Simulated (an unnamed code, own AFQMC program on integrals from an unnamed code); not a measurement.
**GeO (singlet): AFQMC on the coupled-cluster ladder, cc-pVQZ**

Aim: compute GeO (singlet) with auxiliary-field quantum Monte Carlo on the same integrals as coupled cluster, and set the energies side by side.

The runs use the unnamed code, Gaussian basis, and an in-house AFQMC program on its integrals; all values are calculated; cc-pVQZ, frozen cores.

To be run: PBE (unrestricted); r2SCAN (unrestricted); PBE0 (unrestricted); B3LYP (unrestricted); CCSD(T) on RHF; wB97M-V (unrestricted); B2PLYP (unrestricted); CCSDT(Q) on RHF; CCSD(T) on RHF; CCSD(T) on RHF; Phaseless AFQMC, CISD trial on RHF; Phaseless AFQMC, single-determinant trial on RHF; UHF.

11 further runs of the same task are left out: 2 that didn't finish, 9 set aside as unsound or not needed.

**1. The system**

The geometry is a PBE0/def2-TZVP stationary point (not a proven minimum). No spin-orbit coupling is included. The filled d shell of Ge may be among the frozen orbitals whatever the setting's name suggests; the logs give the count.

2 atoms, charge 0, spin multiplicity 1.

Atoms are counted from 1 here; the program's logs count them from 0.

Bond lengths: Ge1–O2 1.623 Å.

As a file:

| atom | x (Å) | y (Å) | z (Å) |
| --- | --- | --- | --- |
| Ge1 | 0.0000 | 0.0000 | 0.0000 |
| O2 | 0.0000 | 0.0000 | 1.6226 |

**2. PBE (unrestricted)**

in.yaml

```yaml
crystal:
  periodic: [false, false, false]
  atoms:
    - {symbol: Ge, position_ang: [0.000000, 0.000000, 0.000000]}
    - {symbol: O, position_ang: [0.000000, 0.000000, 1.622593]}
basis:
  gaussian: {orbitals: cc-pVQZ}
magnetization: {spin_polarized: true, initial_magnetization: 0}
hamiltonian: {xc: {name: PBE}}
output: {orbitals: {seedname: orbitals}}
```

On the command line:

```
dft run in.yaml --threads 1 --pin off --events-out ev --progress --plain --max-ram 8192MiB --backend cpu
```

The program printed:

```text
Functional definition: PBE
  name "PBE"
  cite "Perdew, Burke & Ernzerhof, Phys. Rev. Lett. 77, 3865 (1996) doi:10.1103/PhysRevLett.77.3865"
  parent pbe
  parameter kappa = 0.804
  parameter beta = 0.06672455060314922
  exchange = pbe_x(kappa = kappa, mu = beta*pi^2/3)
  correlation = pbe_c(beta = beta)
593 factors; their error is unknown
mean field evaluation 1: about -58544.3632 eV, gradient 5.9e1 eV
mean field evaluation 2: about -58354.1462 eV, gradient 1.5e2 eV
mean field evaluation 4: about -58554.8141 eV, gradient 2.2e1 eV
mean field evaluation 8: about -58556.8879 eV, gradient 8.9e-2 eV
mean field evaluation 16: about -58556.8791 eV, gradient 1.4e-5 eV
mean field -58556.87908202 eV, -2151.9256149859 hartree, gradient 1.3e-5 eV, S^2 0.000000; 0 other end points of the search recorded, 0 dependent functions left out
reference -58556.87911266 eV, -2151.9256161122 hartree; 20, 20 occupied and 103, 103 virtual orbitals, 593 factors
Total energy: -58556.87911266 eV, -2151.9256161122 hartree
```

It took 2.1 s on 1 thread of AMD EPYC 7R13 (Zen 3), shared host; peak memory 0.72 GiB.

From the report: ⟨S²⟩ of the determinant 0.000 (pure singlet: 0.00).

**3. r2SCAN (unrestricted)**

in.yaml: that of step 2 with these lines changed.

```diff
@@ -8,3 +8,2 @@
 magnetization: {spin_polarized: true, initial_magnetization: 0}
-hamiltonian: {xc: {name: PBE}}
-output: {orbitals: {seedname: orbitals}}
+hamiltonian: {xc: {name: r2SCAN}}
```

Launched as before.

The program printed:

```text
Functional definition: r2SCAN
  name "r2SCAN"
  cite "Furness, Kaplan, Ning, Perdew & Sun, J. Phys. Chem. Lett. 11, 8208 (2020) doi:10.1021/acs.jpclett.0c02405"
  cite "Furness, Kaplan, Ning, Perdew & Sun, J. Phys. Chem. Lett. 11, 9248 (2020) doi:10.1021/acs.jpclett.0c03077"
  parent r2scan
  parameter k0 = 0.174
  parameter k1 = 0.065
  parameter a1 = 4.9479
  exchange = r2scan_x(k0 = k0, k1 = k1, a1 = a1)
  correlation = r2scan_c
593 factors; their error is unknown
mean field evaluation 1: about -58554.9835 eV, gradient 5.4e1 eV
mean field evaluation 2: about -58394.1447 eV, gradient 1.4e2 eV
mean field evaluation 4: about -58565.5787 eV, gradient 9.0e0 eV
mean field evaluation 8: about -58566.0006 eV, gradient 4.6e-2 eV
mean field evaluation 16: about -58565.9950 eV, gradient 4.4e-6 eV
mean field -58565.99499791 eV, -2152.2606187161 hartree, gradient 4.4e-6 eV, S^2 0.000000; 0 other end points of the search recorded, 0 dependent functions left out
reference -58565.99501124 eV, -2152.2606192057 hartree; 20, 20 occupied and 103, 103 virtual orbitals, 593 factors
Total energy: -58565.99501124 eV, -2152.2606192057 hartree
```

It took 3.8 s on 1 thread of AMD EPYC 7R13 (Zen 3), shared host; peak memory 0.72 GiB.

From the report: ⟨S²⟩ of the determinant 0.000 (pure singlet: 0.00).

**4. PBE0 (unrestricted)**

in.yaml: that of step 3 with these lines changed.

```diff
@@ -8,2 +8,3 @@
 magnetization: {spin_polarized: true, initial_magnetization: 0}
-hamiltonian: {xc: {name: r2SCAN}}
+hamiltonian: {xc: {name: PBE0}}
+output: {orbitals: {seedname: orbitals}}
```

Same command.

The program printed:

```text
Functional definition: PBE0
  name "PBE0"
  cite "Adamo & Barone, J. Chem. Phys. 110, 6158 (1999) doi:10.1063/1.478522"
  cite "Perdew, Burke & Ernzerhof, Phys. Rev. Lett. 77, 3865 (1996) doi:10.1103/PhysRevLett.77.3865"
  parent pbe
  parameter a = 0.25
  parameter kappa = 0.804
  parameter beta = 0.06672455060314922
  exchange = (1 - a)*pbe_x(kappa = kappa, mu = beta*pi^2/3) + a*exact_x
  correlation = pbe_c(beta = beta)
671 factors; their error is unknown
mean field evaluation 1: about -58547.7740 eV, gradient 5.1e1 eV
mean field evaluation 2: about -58416.6869 eV, gradient 1.4e2 eV
mean field evaluation 4: about -58557.6313 eV, gradient 3.0e0 eV
mean field evaluation 8: about -58557.6700 eV, gradient 2.1e-2 eV
mean field evaluation 16: about -58557.8609 eV, gradient 4.1e-5 eV
mean field -58557.86090588 eV, -2151.9616963473 hartree, gradient 4.1e-5 eV, S^2 0.000000; 0 other end points of the search recorded, 0 dependent functions left out
reference -58557.86092878 eV, -2151.9616971889 hartree; 20, 20 occupied and 103, 103 virtual orbitals, 671 factors
Total energy: -58557.86092878 eV, -2151.9616971889 hartree
```

Run time: 2.9 s. Hardware: 1 thread of AMD EPYC 7R13 (Zen 3), shared host; peak memory 0.72 GiB.

From the report: ⟨S²⟩ of the determinant 0.000 (pure singlet: 0.00).

**5. B3LYP (unrestricted)**

in.yaml: that of step 4 with these lines changed.

```diff
@@ -8,3 +8,2 @@
 magnetization: {spin_polarized: true, initial_magnetization: 0}
-hamiltonian: {xc: {name: PBE0}}
-output: {orbitals: {seedname: orbitals}}
+hamiltonian: {xc: {name: B3LYP}}
```

The command is unchanged.

The program printed:

```text
Functional definition: B3LYP
  name "B3LYP"
  cite "Stephens, Devlin, Chabalowski & Frisch, J. Phys. Chem. 98, 11623 (1994) doi:10.1021/j100096a001"
  cite "Becke, Phys. Rev. A 38, 3098 (1988) doi:10.1103/PhysRevA.38.3098"
  cite "Lee, Yang & Parr, Phys. Rev. B 37, 785 (1988) doi:10.1103/PhysRevB.37.785"
  cite "Vosko, Wilk & Nusair, Can. J. Phys. 58, 1200 (1980) doi:10.1139/p80-159"
  parameter a0 = 0.2
  parameter ax = 0.72
  parameter ac = 0.81
  exchange = (1 - a0 - ax)*slater_x + ax*b88_x + a0*exact_x
  correlation = (1 - ac)*vwn_rpa_c + ac*lyp_c
671 factors; their error is unknown
mean field evaluation 1: about -58557.4082 eV, gradient 5.5e1 eV
mean field evaluation 2: about -58405.2970 eV, gradient 1.4e2 eV
mean field evaluation 4: about -58568.3305 eV, gradient 5.5e0 eV
mean field evaluation 8: about -58568.4633 eV, gradient 2.2e-2 eV
mean field evaluation 16: about -58568.6144 eV, gradient 3.8e-5 eV
mean field -58568.61437017 eV, -2152.3568788712 hartree, gradient 3.8e-5 eV, S^2 0.000000; 0 other end points of the search recorded, 0 dependent functions left out
reference -58568.61454286 eV, -2152.3568852172 hartree; 20, 20 occupied and 103, 103 virtual orbitals, 671 factors
Total energy: -58568.61454286 eV, -2152.3568852172 hartree
```

It took 2.8 s on 1 thread of AMD EPYC 7R13 (Zen 3), shared host; peak memory 0.72 GiB.

From the report: ⟨S²⟩ of the determinant 0.000 (pure singlet: 0.00).

**6. CCSD(T) on RHF**

in.yaml: that of step 5 with these lines changed.

```diff
@@ -7,3 +7,3 @@
   gaussian: {orbitals: cc-pVQZ}
-magnetization: {spin_polarized: true, initial_magnetization: 0}
-hamiltonian: {xc: {name: B3LYP}}
+magnetization: {spin_polarized: false}
+correlation: {method: ccsd_t, electrons: outside_noble_gas, hamiltonian_folder: ham}
```

On the command line:

```
dft run in.yaml --threads 1 --pin off --events-out ev --progress --plain --max-ram 24576MiB --backend cuda --devices 0, --max-vram 18GiB
```

The program printed:

```text
Functional definition: HF
  name "HF"
  cite "Fock, Z. Phys. 61, 126 (1930) doi:10.1007/BF01340294"
  parent pbe
  exchange = exact_x
  correlation = 0
776 factors; integrals over basis functions are off by at most 6.8e-4 eV
mean field evaluation 1: about -58506.8548 eV, gradient 5.2e1 eV
mean field evaluation 2: about -58506.8779 eV, gradient 5.2e1 eV
mean field evaluation 4: about -58512.5210 eV, gradient 3.8e0 eV
mean field evaluation 8: about -58512.5788 eV, gradient 3.8e-1 eV
mean field evaluation 16: about -58506.8548 eV, gradient 5.2e1 eV
mean field -58512.57932321 eV, -2150.2976288773 hartree, gradient 1.1e-6 eV, S^2 0.000000; 0 other end points of the search recorded, 0 dependent functions left out
15 core orbitals not correlated: weight in the atoms' cores, before any rotation towards them, 0.986 or more for the frozen orbitals, at most 0.012 for the correlated occupied ones
reference -58512.57932321 eV, -2150.2976288773 hartree; 5, 5 occupied and 103, 103 virtual orbitals, 776 factors
second order -10.02037701 eV of doubles, -0.00000000 eV of singles
cycle   1  -9.16219409 eV  change    8.6e-1 eV  update   1.6e-1
cycle   2  -9.61864592 eV  change   -4.6e-1 eV  update   8.8e-2
cycle   3  -9.76016139 eV  change   -1.4e-1 eV  update   2.9e-2
cycle   4  -9.74267067 eV  change    1.7e-2 eV  update   1.1e-2
cycle   5  -9.74098299 eV  change    1.7e-3 eV  update   3.4e-3
cycle   6  -9.74281149 eV  change   -1.8e-3 eV  update   1.4e-3
cycle   7  -9.74198875 eV  change    8.2e-4 eV  update   4.5e-4
cycle   8  -9.74186784 eV  change    1.2e-4 eV  update   1.3e-4
cycle   9  -9.74191842 eV  change   -5.1e-5 eV  update   4.3e-5
cycle  10  -9.74189974 eV  change    1.9e-5 eV  update   1.7e-5
cycle  11  -9.74187839 eV  change    2.1e-5 eV  update   7.4e-6
cycle  12  -9.74188087 eV  change   -2.5e-6 eV  update   2.7e-6
perturbative correction -0.58142492 eV, -0.0213669716 hartree
Total energy: -58522.90262900 eV, -2150.6770033675 hartree
```

Run time: 17 s. Hardware: 1 × NVIDIA H100 80GB HBM3 with 1 thread of AMD EPYC 7R13 (Zen 3), shared host; peak host memory 0.78 GiB.

From the report: correlation -10.3233 eV; T1 0.030; largest double amplitude 0.06.

This run also writes the integrals to the folder ham.

**7. wB97M-V (unrestricted)**

in.yaml

```yaml
crystal:
  periodic: [false, false, false]
  atoms:
    - {symbol: Ge, position_ang: [0.000000, 0.000000, 0.000000]}
    - {symbol: O, position_ang: [0.000000, 0.000000, 1.622593]}
basis:
  gaussian: {orbitals: cc-pVQZ}
magnetization: {spin_polarized: true, initial_magnetization: 0}
hamiltonian: {xc: {name: wB97M-V}}
output: {orbitals: {seedname: orbitals}}
```

On the command line:

```
dft run in.yaml --threads 1 --pin off --events-out ev --progress --plain --max-ram 8192MiB --backend cpu
```

The program printed:

```text
Functional definition: wB97M-V
  name "wB97M-V"
  cite "Mardirossian & Head-Gordon, J. Chem. Phys. 144, 214110 (2016) doi:10.1063/1.4952647"
  cite "Becke, J. Chem. Phys. 107, 8554 (1997) doi:10.1063/1.475007"
  cite "Vydrov & Van Voorhis, J. Chem. Phys. 133, 244103 (2010) doi:10.1063/1.3521275"
  # Of w^i u^j: cxij and so on, Table III.
  parameter omega = 0.3/bohr
  parameter cx = 0.15
  parameter cx01 = 1.007
  parameter cx10 = 0.259
  parameter css00 = 0.443
  parameter css04 = -1.437
  parameter css10 = -4.535
  parameter css20 = -3.390
  parameter css43 = 4.278
  parameter cos00 = 1.000
  parameter cos10 = 1.358
  parameter cos20 = 2.924
  parameter cos21 = -8.812
  parameter cos60 = -1.390
  parameter cos61 = 9.142
  parameter b = 6.0
  parameter c = 0.01
  gx(w, u) = 1 - cx + cx01*u + cx10*w
  gss(w, u) = css00 + css04*u^4 + css10*w + css20*w^2 + css43*w^4*u^3
  gos(w, u) = cos00 + cos10*w + (cos20 + cos21*u)*w^2 + (cos60 + cos61*u)*w^6
  exchange = spin_sum(e_x_unif_sr(omega)*gx(b97_w, b97_u_x)) + cx*exact_x_sr(omega) + exact_x_lr(omega)
  correlation = spin_sum(e_c_pw_mod_same_spin*gss(b97_w, b97_u_same))
      + integral(e_c_pw_mod_opposite_spin*gos(b97_w_opposite, b97_u_opposite)) + vv10(b, c)
663 factors; their error is unknown
117 factors; integrals over basis functions are off by at most 5.9e-5 eV
mean field evaluation 1: about -58554.8613 eV, gradient 4.8e1 eV
mean field evaluation 2: about -58503.3141 eV, gradient 1.1e2 eV
mean field evaluation 4: about -58563.6354 eV, gradient 1.2e0 eV
mean field evaluation 8: about -58563.7550 eV, gradient 1.1e-1 eV
mean field -58563.75506610 eV, -2152.1783027401 hartree, gradient 1.7e-5 eV, S^2 0.000000; 0 other end points of the search recorded, 0 dependent functions left out
reference -58563.75510312 eV, -2152.1783041007 hartree; 20, 20 occupied and 103, 103 virtual orbitals, 663 factors
Total energy: -58563.75510312 eV, -2152.1783041007 hartree
```

It took 7.5 s on 1 thread of AMD EPYC 7R13 (Zen 3), shared host; peak memory 0.72 GiB.

From the report: ⟨S²⟩ of the determinant 0.000 (pure singlet: 0.00).

**8. B2PLYP (unrestricted)**

in.yaml: that of step 7 with these lines changed.

```diff
@@ -8,3 +8,3 @@
 magnetization: {spin_polarized: true, initial_magnetization: 0}
-hamiltonian: {xc: {name: wB97M-V}}
-output: {orbitals: {seedname: orbitals}}
+hamiltonian: {xc: {name: B2PLYP}}
+correlation: {electrons: outside_noble_gas}
```

Same command.

The program printed:

```text
Functional definition: B2PLYP
  name "B2PLYP"
  cite "Grimme, J. Chem. Phys. 124, 034108 (2006) doi:10.1063/1.2148954"
  cite "Becke, Phys. Rev. A 38, 3098 (1988) doi:10.1103/PhysRevA.38.3098"
  cite "Lee, Yang & Parr, Phys. Rev. B 37, 785 (1988) doi:10.1103/PhysRevB.37.785"
  parameter a = 0.53
  parameter c = 0.27
  exchange = (1 - a)*b88_x + a*exact_x
  correlation = (1 - c)*lyp_c + c*(mp2_os + mp2_ss)
776 factors; integrals over basis functions are off by at most 6.8e-4 eV
mean field evaluation 1: about -58543.6553 eV, gradient 4.6e1 eV
mean field evaluation 2: about -58543.6690 eV, gradient 4.6e1 eV
mean field evaluation 4: about -58551.5400 eV, gradient 7.4e0 eV
mean field evaluation 8: about -58551.8902 eV, gradient 1.5e-1 eV
mean field evaluation 16: about -58551.8903 eV, gradient 3.3e-6 eV
mean field evaluation 32: about -58482.3353 eV, gradient 5.8e1 eV
mean field -58551.89030185 eV, -2151.7422806962 hartree, gradient 3.3e-6 eV, S^2 0.000000; 0 other end points of the search recorded, 0 dependent functions left out
15 core orbitals not correlated: weight in the atoms' cores, before any rotation towards them, 0.981 or more for the frozen orbitals, at most 0.017 for the correlated occupied ones
reference -58551.89041030 eV, -2151.7422846817 hartree; 5, 5 occupied and 103, 103 virtual orbitals, 776 factors
second order -12.73518908 eV of doubles, -0.00000000 eV of singles
Total energy: -58555.32891135 eV, -2151.8686472646 hartree
```

Run time: 5.5 s. Hardware: 1 thread of AMD EPYC 7R13 (Zen 3), shared host; peak memory 0.72 GiB.

From the report: ⟨S²⟩ of the determinant 0.000 (pure singlet: 0.00).

**9. CCSDT(Q) on RHF**

in.yaml

```yaml
crystal:
  periodic: [false, false, false]
  atoms:
    - {symbol: Ge, position_ang: [0.000000, 0.000000, 0.000000]}
    - {symbol: O, position_ang: [0.000000, 0.000000, 1.622593]}
basis:
  gaussian: {orbitals: cc-pVQZ}
magnetization: {spin_polarized: false}
correlation: {method: ccsdt_q, electrons: outside_noble_gas}
```

On the command line:

```
dft run in.yaml --threads 1 --pin off --events-out ev --progress --plain --max-ram 24576MiB --backend cuda --devices 0, --max-vram 18GiB
```

The program printed:

```text
Functional definition: HF
  name "HF"
  cite "Fock, Z. Phys. 61, 126 (1930) doi:10.1007/BF01340294"
  parent pbe
  exchange = exact_x
  correlation = 0
1420 factors; integrals over basis functions are off by at most 2.3e-7 eV
mean field evaluation 1: about -58506.8404 eV, gradient 5.2e1 eV
mean field evaluation 2: about -58506.8724 eV, gradient 5.2e1 eV
mean field evaluation 4: about -58512.5193 eV, gradient 3.8e0 eV
mean field evaluation 8: about -58512.5788 eV, gradient 3.8e-1 eV
mean field evaluation 16: about -58506.8404 eV, gradient 5.2e1 eV
mean field -58512.57933498 eV, -2150.2976293099 hartree, gradient 1.9e-6 eV, S^2 0.000000; 0 other end points of the search recorded, 0 dependent functions left out
15 core orbitals not correlated: weight in the atoms' cores, before any rotation towards them, 0.986 or more for the frozen orbitals, at most 0.012 for the correlated occupied ones
reference -58512.57933498 eV, -2150.2976293099 hartree; 5, 5 occupied and 103, 103 virtual orbitals, 1420 factors
second order -10.02038966 eV of doubles, -0.00000000 eV of singles
cycle   1  -9.16219231 eV  change    8.6e-1 eV  update   1.8e-1
cycle   2  -9.86777945 eV  change   -7.1e-1 eV  update   1.7e-1
cycle   3  -10.28069896 eV  change   -4.1e-1 eV  update   4.0e-2
cycle   4  -10.36440228 eV  change   -8.4e-2 eV  update   2.1e-2
cycle   5  -10.31521437 eV  change    4.9e-2 eV  update   1.1e-2
cycle   6  -10.30256129 eV  change    1.3e-2 eV  update   5.7e-3
cycle   7  -10.31535513 eV  change   -1.3e-2 eV  update   1.4e-3
cycle   8  -10.31916263 eV  change   -3.8e-3 eV  update   8.8e-4
cycle   9  -10.31751646 eV  change    1.6e-3 eV  update   3.2e-4
cycle  10  -10.31728216 eV  change    2.3e-4 eV  update   1.5e-4
cycle  11  -10.31714722 eV  change    1.3e-4 eV  update   7.0e-5
cycle  12  -10.31702934 eV  change    1.2e-4 eV  update   4.3e-5
cycle  13  -10.31698690 eV  change    4.2e-5 eV  update   1.5e-5
cycle  14  -10.31697501 eV  change    1.2e-5 eV  update   6.0e-6
cycle  15  -10.31697578 eV  change   -7.7e-7 eV  update   3.5e-6
cycle  16  -10.31697567 eV  change    1.1e-7 eV  update   1.2e-6
cycle  17  -10.31697438 eV  change    1.3e-6 eV  update   7.2e-7
cycle  18  -10.31697401 eV  change    3.7e-7 eV  update   2.4e-7
perturbative correction -0.06089650 eV, -0.0022379051 hartree
Total energy: -58522.95720549 eV, -2150.6790090168 hartree
```

Wall time 21 s (1 × NVIDIA H100 80GB HBM3 with 1 thread of AMD EPYC 7R13 (Zen 3), shared host); peak host memory 0.83 GiB.

From the report: correlation -10.3779 eV; T1 0.032; largest double amplitude 0.07.

**10. CCSD(T) on RHF**

in.yaml: that of step 9 with these lines changed.

```diff
@@ -6,4 +6,4 @@
 basis:
-  gaussian: {orbitals: cc-pVQZ}
+  gaussian: {orbitals: def2-TZVPP}
 magnetization: {spin_polarized: false}
-correlation: {method: ccsdt_q, electrons: outside_noble_gas}
+correlation: {method: ccsd_t, electrons: outside_noble_gas}
```

The command is unchanged.

The program printed:

```text
Functional definition: HF
  name "HF"
  cite "Fock, Z. Phys. 61, 126 (1930) doi:10.1007/BF01340294"
  parent pbe
  exchange = exact_x
  correlation = 0
527 factors; integrals over basis functions are off by at most 1.2e-3 eV
mean field evaluation 1: about -58505.7002 eV, gradient 5.1e1 eV
mean field evaluation 2: about -58505.7714 eV, gradient 5.2e1 eV
mean field evaluation 4: about -58511.2784 eV, gradient 3.7e0 eV
mean field evaluation 8: about -58511.3420 eV, gradient 4.2e-1 eV
mean field evaluation 16: about -58505.7002 eV, gradient 5.1e1 eV
mean field -58511.34263964 eV, -2150.2521815942 hartree, gradient 4.5e-6 eV, S^2 0.000000; 0 other end points of the search recorded, 0 dependent functions left out
15 core orbitals not correlated: weight in the atoms' cores, before any rotation towards them, 0.986 or more for the frozen orbitals, at most 0.012 for the correlated occupied ones
reference -58511.34263964 eV, -2150.2521815942 hartree; 5, 5 occupied and 59, 59 virtual orbitals, 527 factors
second order -9.32388722 eV of doubles, -0.00000000 eV of singles
cycle   1  -8.58513950 eV  change    7.4e-1 eV  update   1.6e-1
cycle   2  -9.03810080 eV  change   -4.5e-1 eV  update   8.6e-2
cycle   3  -9.18009843 eV  change   -1.4e-1 eV  update   3.1e-2
cycle   4  -9.16059793 eV  change    2.0e-2 eV  update   1.1e-2
cycle   5  -9.16030279 eV  change    3.0e-4 eV  update   3.5e-3
cycle   6  -9.16162422 eV  change   -1.3e-3 eV  update   1.2e-3
cycle   7  -9.16073479 eV  change    8.9e-4 eV  update   4.2e-4
cycle   8  -9.16070596 eV  change    2.9e-5 eV  update   1.1e-4
cycle   9  -9.16073204 eV  change   -2.6e-5 eV  update   3.9e-5
cycle  10  -9.16069463 eV  change    3.7e-5 eV  update   1.2e-5
cycle  11  -9.16069150 eV  change    3.1e-6 eV  update   5.6e-6
perturbative correction -0.52692940 eV, -0.0193642982 hartree
Total energy: -58521.03026053 eV, -2150.6081950955 hartree
```

Wall time 34 s (1 × NVIDIA H100 80GB HBM3 with 1 thread of AMD EPYC 7R13 (Zen 3), shared host); peak host memory 0.77 GiB.

From the report: correlation -9.6876 eV; T1 0.032; largest double amplitude 0.07.

(Part 1 of 2 ends here.)
